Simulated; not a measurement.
# CaMg: a line through a two-coordinate scan, part 2 of 2

Aim: follow the energy of CaMg (Pm-3m, No. 221; 2 atoms in the cell) along one coordinate, volume per atom, with the other held at c/a of the conventional cell = 0.933.

DFT PBEsol, scalar-relativistic, plane waves, PAW. The steps go on from the part before.

### Step 6. Point (28.59 Å³, 0.933)

File input.yaml:

```yaml
crystal:
  lattice:
    - [3.9431090713, 0.0, 0.0]
    - [0.0, 3.9431090713, 0.0]
    - [0.0, 0.0, 3.6781321417]
  atoms:
    - { symbol: Ca, position: [0.0, 0.0, 0.0] }
    - { symbol: Mg, position: [0.5, 0.5, 0.5] }
basis:
  ecutwfc: 520.0
kpoints:
  mp_grid: { grid: [12, 12, 12] }
hamiltonian:
  xc: pbesol
scf:
  occupations: { method: gaussian, width: 0.15 }
output:
  forces: true
  stress: true
  eigenvalues: true
  write_density: true
  write_potential: true
  elf: true
  volumetric_format: npy
```

Launch:

```bash
$ dft run input.yaml --threads 1 --pin off --max-ram 2048MiB --backend cpu --events-out ev --progress --plain --runs-dir out
```

Log, shortened:

```text
Warning: RAYON_NUM_THREADS=1 ignored (pool sized by the plan → 1); use --threads N
[...]
Pseudopotentials: kind: paw
Pseudopotential: Ca, paw, valence charge 10, recommended cutoff 420 eV (normal), Ca.paw
Pseudopotential: Mg, paw, valence charge 10, recommended cutoff 420 eV (normal), Mg.paw
Functional definition: PBEsol
[...]
Crystal: 2 atoms, lattice volume = 57.188 Å³
Basis set: ecut = 520 eV, 1541 PW (Γ), exchange–correlation on 60×60×60 points (8 copies of the dense FFT grid, shifted against one another)
Bands: 14, of which v1, the nominal top of the filled ones, is band 10 counted from 1 (9 counted from 0)
Symmetry: 16 space group operations
Space group: P4/mmm (ITA 123), of the structure as read, at distance tolerance 3.9e-5 Å
k-points: 196 of 1728
[...]
SCF iter   1: F=—  HF=-3705.950071 eV  |F-HF|=—  |Δ(HF+E_count)|=         —  Δρ=2.15e-3  dr2=2.76e-3  ethr=1.77e-3  ⟨swp⟩=5.8  Hψ=16526  notcnv=0
[...]
SCF iter   6: F=-3705.948870 eV  HF=-3705.948870 eV  |F-HF|=2.61e-8  |Δ(HF+E_count)|=   2.29e-8  Δρ=6.95e-6  dr2=3.87e-8  ethr=5.00e-10  ⟨swp⟩=9.2  Hψ=20234  notcnv=0
[...]
SCF converged after 6 iterations
Free energy (F): -3705.948870 eV
[...]
E sigma→0 (E₀):  -3705.940175 eV
Entropy (-TS):   -0.017391 eV (-8.695 meV/atom)
Fermi energy:    5.892864 eV
[...]
--- Forces (eV/Å), atoms counted from 1 ---
  atom   1  Ca     0.00000000     0.00000000     0.00000000
  atom   2  Mg     0.00000000    -0.00000000     0.00000000
[...]
--- Stress (GPa, compression-positive) ---
        1.270771       0.000000       0.000000
        0.000000       1.270771       0.000000
        0.000000       0.000000       2.388009
  P = ⅓ Tr σ = 1.6432 GPa (16.432 kbar)
--- Band table (eV; the first three rows and the last of 196) ---
  k-point 0: bands = ["-69.4498", "-36.3929", "-36.3929", "-36.3902", "-35.2128", "-16.2805", "-16.2805", "-16.2633", "0.5485", "6.7823", "6.9207", "9.7710", "9.8161", "9.8161"]
[...]
```

Run time: 5.2 s. Hardware: 1 thread of AMD EPYC 9R45 (Zen 5), shared host; peak memory 0.54 GiB.

Density in a lattice plane of the grid's cell (edges 3.94 and 3.68 Å, at 0.000 of the third edge), which holds Ca.

Ten even steps from '0' (0.06 e/Å³) to '9' (6.95 e/Å³):
```
987421000000000000012478
665310000000000000001356
332100000000000000000123
110000000000000000000001
000000000000000000000000
000000000000000000000000
000000000000000000000000
000000000000000000000000
000000000000000000000000
000000000000000000000000
000000000000000000000000
000000000000000000000000
000000000000000000000000
110000000000000000000001
332100000000000000000123
665310000000000000001356
987421000000000000012478
997531000000000000013579
```
Columns run along the first of these edges and rows up along the second, over one cell in 24 and 18 even steps from the bottom left corner. Atoms in the plane (fractional): Ca at (0.00, 0.00).

ELF in the same plane.

Ten even steps from '0' (0.06) to '9' (0.86):
```
999997300001210000379999
999986200012321000268999
999863000123432100036899
876531001245554210013567
332100012456665421000123
000000134667776643100000
000012356777777765321000
001123567778887776532110
111234567788888776543211
001123567778887776532110
000012356777777765321000
000000134667776643100000
332100012456665421000123
876531001245554210013567
999863000123432100036899
999986200012321000268999
999997300001210000379999
899998400001210000489999
```
Columns run along the first of these edges and rows up along the second, over one cell in 24 and 18 even steps from the bottom left corner. Atoms in the plane (fractional): Ca at (0.00, 0.00).

Both are smooth fields of the valence electrons: close to the nuclei they are not physical.

Outside the cores ELF peaks at 0.72 between the atoms, 1.8 Å from Mg.

That is 12 meV/atom from the zero.

### Step 7. Grid point (30.21 Å³, 0.933)

Changes to input.yaml since step 6:

```diff
@@ -2,5 +2,5 @@
   lattice:
-    - [3.9431090713, 0.0, 0.0]
-    - [0.0, 3.9431090713, 0.0]
-    - [0.0, 0.0, 3.6781321417]
+    - [4.0158179865, 0.0, 0.0]
+    - [0.0, 4.0158179865, 0.0]
+    - [0.0, 0.0, 3.7459550178]
   atoms:
```

Launch:

```bash
$ dft run input.yaml --threads 1 --pin off --max-ram 2048MiB --backend cpu --events-out ev --progress --plain --runs-dir out
```

Log, shortened:

```text
Warning: RAYON_NUM_THREADS=1 ignored (pool sized by the plan → 1); use --threads N
[...]
Pseudopotentials: kind: paw
Pseudopotential: Ca, paw, valence charge 10, recommended cutoff 420 eV (normal), Ca.paw
Pseudopotential: Mg, paw, valence charge 10, recommended cutoff 420 eV (normal), Mg.paw
Functional definition: PBEsol
[...]
Crystal: 2 atoms, lattice volume = 60.410 Å³
Basis set: ecut = 520 eV, 1653 PW (Γ), exchange–correlation on 60×60×60 points (8 copies of the dense FFT grid, shifted against one another)
Bands: 14, of which v1, the nominal top of the filled ones, is band 10 counted from 1 (9 counted from 0)
Symmetry: 16 space group operations
Space group: P4/mmm (ITA 123), of the structure as read, at distance tolerance 3.9e-5 Å
k-points: 196 of 1728
[...]
SCF iter   1: F=—  HF=-3705.966124 eV  |F-HF|=—  |Δ(HF+E_count)|=         —  Δρ=1.96e-3  dr2=2.28e-3  ethr=1.77e-3  ⟨swp⟩=5.9  Hψ=16711  notcnv=0
[...]
SCF iter   6: F=-3705.965114 eV  HF=-3705.965114 eV  |F-HF|=5.82e-9  |Δ(HF+E_count)|=   4.40e-8  Δρ=4.31e-6  dr2=1.35e-8  ethr=5.00e-10  ⟨swp⟩=9.1  Hψ=19849  notcnv=0
[...]
SCF converged after 6 iterations
Free energy (F): -3705.965114 eV
[...]
E sigma→0 (E₀):  -3705.956190 eV
Entropy (-TS):   -0.017849 eV (-8.925 meV/atom)
Fermi energy:    5.469901 eV
[...]
--- Forces (eV/Å), atoms counted from 1 ---
  atom   1  Ca     0.00000000    -0.00000000     0.00000000
  atom   2  Mg     0.00000000    -0.00000000     0.00000000
[...]
--- Stress (GPa, compression-positive) ---
       -0.309363       0.000000       0.000000
        0.000000      -0.309363       0.000000
        0.000000       0.000000       0.735379
  P = ⅓ Tr σ = 0.0389 GPa (0.389 kbar)
--- Band table (eV; the first three rows and the last of 196) ---
  k-point 0: bands = ["-69.9707", "-36.9134", "-36.9134", "-36.9111", "-35.7830", "-16.8461", "-16.8461", "-16.8319", "0.2609", "6.3957", "6.5204", "9.1918", "9.1918", "9.2034"]
[...]
```

It took 4.9 s on 1 thread of AMD EPYC 9R45 (Zen 5), shared host; peak memory 0.56 GiB.

That is 3.8 meV/atom from the zero.

### Step 8. Grid point (31.82 Å³, 0.933)

File input.yaml:

```yaml
crystal:
  lattice:
    - [4.0859747522, 0.0, 0.0]
    - [0.0, 4.0859747522, 0.0]
    - [0.0, 0.0, 3.8113972489]
  atoms:
    - { symbol: Ca, position: [0.0, 0.0, 0.0] }
    - { symbol: Mg, position: [0.5, 0.5, 0.5] }
basis:
  ecutwfc: 520.0
kpoints:
  mp_grid: { grid: [12, 12, 12] }
hamiltonian:
  xc: pbesol
scf:
  occupations: { method: gaussian, width: 0.15 }
output:
  forces: true
  stress: true
  eigenvalues: true
```

Launch:

```bash
$ dft run input.yaml --threads 1 --pin off --max-ram 2048MiB --backend cpu --events-out ev --progress --plain --runs-dir out
```

Log, shortened:

```text
Warning: RAYON_NUM_THREADS=1 ignored (pool sized by the plan → 1); use --threads N
[...]
Pseudopotentials: kind: paw
Pseudopotential: Ca, paw, valence charge 10, recommended cutoff 420 eV (normal), Ca.paw
Pseudopotential: Mg, paw, valence charge 10, recommended cutoff 420 eV (normal), Mg.paw
Functional definition: PBEsol
[...]
Crystal: 2 atoms, lattice volume = 63.632 Å³
Basis set: ecut = 520 eV, 1703 PW (Γ), exchange–correlation on 64×64×60 points (8 copies of the dense FFT grid, shifted against one another)
Bands: 14, of which v1, the nominal top of the filled ones, is band 10 counted from 1 (9 counted from 0)
Symmetry: 16 space group operations
Space group: P4/mmm (ITA 123), of the structure as read, at distance tolerance 4.0e-5 Å
k-points: 196 of 1728
[...]
SCF iter   1: F=—  HF=-3705.953687 eV  |F-HF|=—  |Δ(HF+E_count)|=         —  Δρ=1.85e-3  dr2=2.07e-3  ethr=1.77e-3  ⟨swp⟩=5.9  Hψ=16775  notcnv=0
[...]
SCF iter   6: F=-3705.952817 eV  HF=-3705.952817 eV  |F-HF|=7.25e-9  |Δ(HF+E_count)|=   8.82e-8  Δρ=3.78e-6  dr2=1.42e-8  ethr=5.00e-10  ⟨swp⟩=5.4  Hψ=13345  notcnv=0
[...]
SCF converged after 6 iterations
Free energy (F): -3705.952817 eV
[...]
E sigma→0 (E₀):  -3705.943581 eV
Entropy (-TS):   -0.018471 eV (-9.236 meV/atom)
Fermi energy:    5.089146 eV
[...]
--- Forces (eV/Å), atoms counted from 1 ---
  atom   1  Ca    -0.00000000     0.00000000     0.00000000
  atom   2  Mg     0.00000000    -0.00000000    -0.00000000
[...]
--- Stress (GPa, compression-positive) ---
       -1.528900       0.000000      -0.000000
        0.000000      -1.528900       0.000000
       -0.000000       0.000000      -0.571841
  P = ⅓ Tr σ = -1.2099 GPa (-12.099 kbar)
--- Band table (eV; the first three rows and the last of 196) ---
  k-point 0: bands = ["-70.4468", "-37.3890", "-37.3890", "-37.3871", "-36.3067", "-17.3651", "-17.3651", "-17.3533", "0.0067", "6.0423", "6.1543", "8.6303", "8.6303", "8.6850"]
[...]
```

Run time: 3.9 s. Hardware: 1 thread of AMD EPYC 9R45 (Zen 5), shared host; peak memory 0.57 GiB.

Energy on the map's scale: 10 meV/atom.

### Step 9. Grid point (35.04 Å³, 0.933)

Changes to input.yaml since step 8:

```diff
@@ -2,5 +2,5 @@
   lattice:
-    - [4.0859747522, 0.0, 0.0]
-    - [0.0, 4.0859747522, 0.0]
-    - [0.0, 0.0, 3.8113972489]
+    - [4.219492852, 0.0, 0.0]
+    - [0.0, 4.219492852, 0.0]
+    - [0.0, 0.0, 3.9359429324]
   atoms:
```

Launch:

```bash
$ dft run input.yaml --threads 1 --pin off --max-ram 2048MiB --backend cpu --events-out ev --progress --plain --runs-dir out
```

Log, shortened:

```text
[...]
SCF converged after 6 iterations
Free energy (F): -3705.866579 eV
[...]
E sigma→0 (E₀):  -3705.856634 eV
Entropy (-TS):   -0.019889 eV (-9.945 meV/atom)
Fermi energy:    4.430644 eV
[...]
--- Forces (eV/Å), atoms counted from 1 ---
  atom   1  Ca    -0.00000000     0.00000000     0.00000000
  atom   2  Mg     0.00000000     0.00000000     0.00000000
[...]
--- Stress (GPa, compression-positive) ---
       -3.188812       0.000000       0.000000
        0.000000      -3.188812       0.000000
        0.000000       0.000000      -2.419777
  P = ⅓ Tr σ = -2.9325 GPa (-29.325 kbar)
--- Band table (eV; the first three rows and the last of 196) ---
  k-point 0: bands = ["-71.2847", "-38.2263", "-38.2263", "-38.2251", "-37.2374", "-18.2866", "-18.2866", "-18.2776", "-0.4219", "5.4176", "5.5070", "7.6611", "7.6611", "7.7704"]
[...]
```

Run time: 3.9 s. Hardware: 1 thread of AMD EPYC 9R45 (Zen 5), shared host; peak memory 0.59 GiB.

That is 53 meV/atom from the zero.

### Step 10. Results

This closing draws on all 2 parts.

```
volume per atom (Å³)  step  energy (meV/atom)  slope (meV/atom per Å³)  pressure (GPa)
               25.37     3                 88                    −39.7             6.4
               26.98     4                 38                    −23.1             3.7
               28.59     6                 12                    −10.3             1.6
               30.21     7                3.8                     −0.2             0.0
               31.82     8                 10                      7.6            −1.2
               33.43     –                 27                     13.6            −2.2
               35.04     9                 53                     18.3            −2.9
```

Energies count from the relaxed crystal. Rows without a step come from runs not printed here or follow by symmetry. Slopes come from the forces (and the stress, where the cell changes), not from differences of energies.

```tsv
run	outcome
step 5, run with ecutwfc 18.4 Ry (against step 4)	+194.9 meV/atom
```

**Reading.** The lowest point of the line is at 30.21 Å³, 3.8 meV/atom from the zero. Energies and slopes round the minimum, fitted together, put the minimum at 30.253 Å³, with a curvature of about 5.4 meV/atom per (Å³)². V·d²E/dV² there is about 26 GPa, a bulk modulus under this line's constraint. The well is lopsided: two grid steps out, the energy rises by 35 meV/atom towards smaller values and 23 meV/atom towards larger ones. The highest point computed, at 25.37 Å³, lies 85 meV/atom above the lowest. This is one cut through a surface in two coordinates; the map's lowest point lies off it.
